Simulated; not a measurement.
**Gd in [Xe] 4f7 5d1 6s2: an all-electron calculation**

Wanted: eigenvalues, radial structure and energy terms of neutral gadolinium.

Program: a radial shooting solver on a logarithmic mesh, Libxc functionals. Level of theory: Dirac Kohn-Sham, LDA (Slater exchange, Perdew-Wang correlation), spin-unpolarised, spherical densities, point nucleus; open shells fill j = l - 1/2 first. These are calculated values, not measurements, unless marked.

## 1. Starting point

| Quantity | Value |
| --- | --- |
| element | gadolinium (Z = 64) |
| charge | 0 |
| electrons | 64 |
| configuration | [Xe] 4f7 5d1 6s2 |

## 2. Self-consistent calculation

Settings of this run:

```text
Z 64
configuration [Xe] 4f7 5d1 6s2
relativity Dirac
functional lda,pw
spin unpolarised
j_filling energy
nucleus point
c 137.035999084
```

On the command line:

```sh
python run_ks.py task.json out
```

The same process makes all the runs of this session.

What does the calculation give?

**Answer**, as computed:

```
                        quantity                   value
                    total energy     -11272.6161 hartree
exchange-correlation share of it                  2.15 %
                            −T/E                  1.0904
          highest occupied level        5d3/2, -2.798 eV
    most extended occupied level  6s1/2, <r> = 3.96 bohr
 radius at density 0.001 e/bohr³               5.21 bohr
    maxima of the radial density                       4
         ionisation energy, NIST         6.150 (exp.) eV
```

The radial density shows 4 maxima for 6 occupied principal shells; where shells overlap, one shows as a shoulder or not at all. −T/E is 1.090: with relativity the kinetic term as defined here no longer equals −E. Minus the highest eigenvalue, 2.798 eV, is 45 % of the tabulated ionisation energy (6.150 eV); the potential of a semilocal functional falls off too fast, so its top eigenvalue is too shallow. Spin polarisation and multiplet splitting are left out.

**Sources of the measured values.**

NIST reports: ionisation energy of Gd 6.1498 eV.

Time and hardware: the run behind this took 0.17 s of wall time on one thread (processor not recorded).
